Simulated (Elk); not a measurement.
**ErAs under changes of volume**

One of the cells (24.012 Å³/atom); the others are scaled copies at fixed shape and fractional positions:

```
CELL_PARAMETERS angstrom
0.00000 2.88498 2.88498
2.88498 0.00000 2.88498
2.88498 2.88498 0.00000
ATOMIC_POSITIONS crystal
Er 0.00000 0.00000 0.00000
As 0.50000 0.50000 0.50000
```

```yaml
Program: Elk 11.2.3 (patched build)
Functional: PBE
Potentials_or_basis: APW+lo converged
rgkmax: 10
k_mesh: 8 × 8 × 8
Occupations: fermi-dirac, width 0.05 eV
Spin: collinear spin, ferromagnetic start
Seed_fields_in_the_spheres: "[3.0, 0.0] a.u."
```

```tsv
volume (Å³/atom)	energy over the lowest point (meV/atom)	moment (μB per cell)
22.129	62.55	2.81
22.600	40.16	2.81
23.070	23.19	2.81
24.012	3.52	2.80
24.483	0.00	2.80
24.954	?	?
```

Problem. What does the run at 24.954 Å³/atom give?

Solution. Energy over the lowest point 0.32 meV/atom; moment 2.79 μB per cell.

Worked out: A Birch-Murnaghan fit of order 3 (a polynomial in V^(-2/3)) to the other rows has its minimum at 24.69 Å³/atom, just outside them, with B0 = V·E''(V) = 64 GPa and B' = 3.8. It gives 0.21 meV/atom at 24.954 Å³/atom, against the run's 0.32. 

Energies are extrapolated to zero smearing.

Caveats: no other magnetic states were tried; the magnetic or orbital state may not be the lowest; without U or exact exchange the f levels are misplaced, which can shift volumes; some core charge leaks from the spheres.

Cost: 6 timed runs behind this (PBE equation of state; inputs of 2 atoms) took 1.8 to 2.2 min of wall time each (median 2 min), on 4 threads of Intel Xeon Platinum 8488C (Sapphire Rapids). Launch command: `OMP_NUM_THREADS=4 elk`. The hosts were shared, so the times are rough.
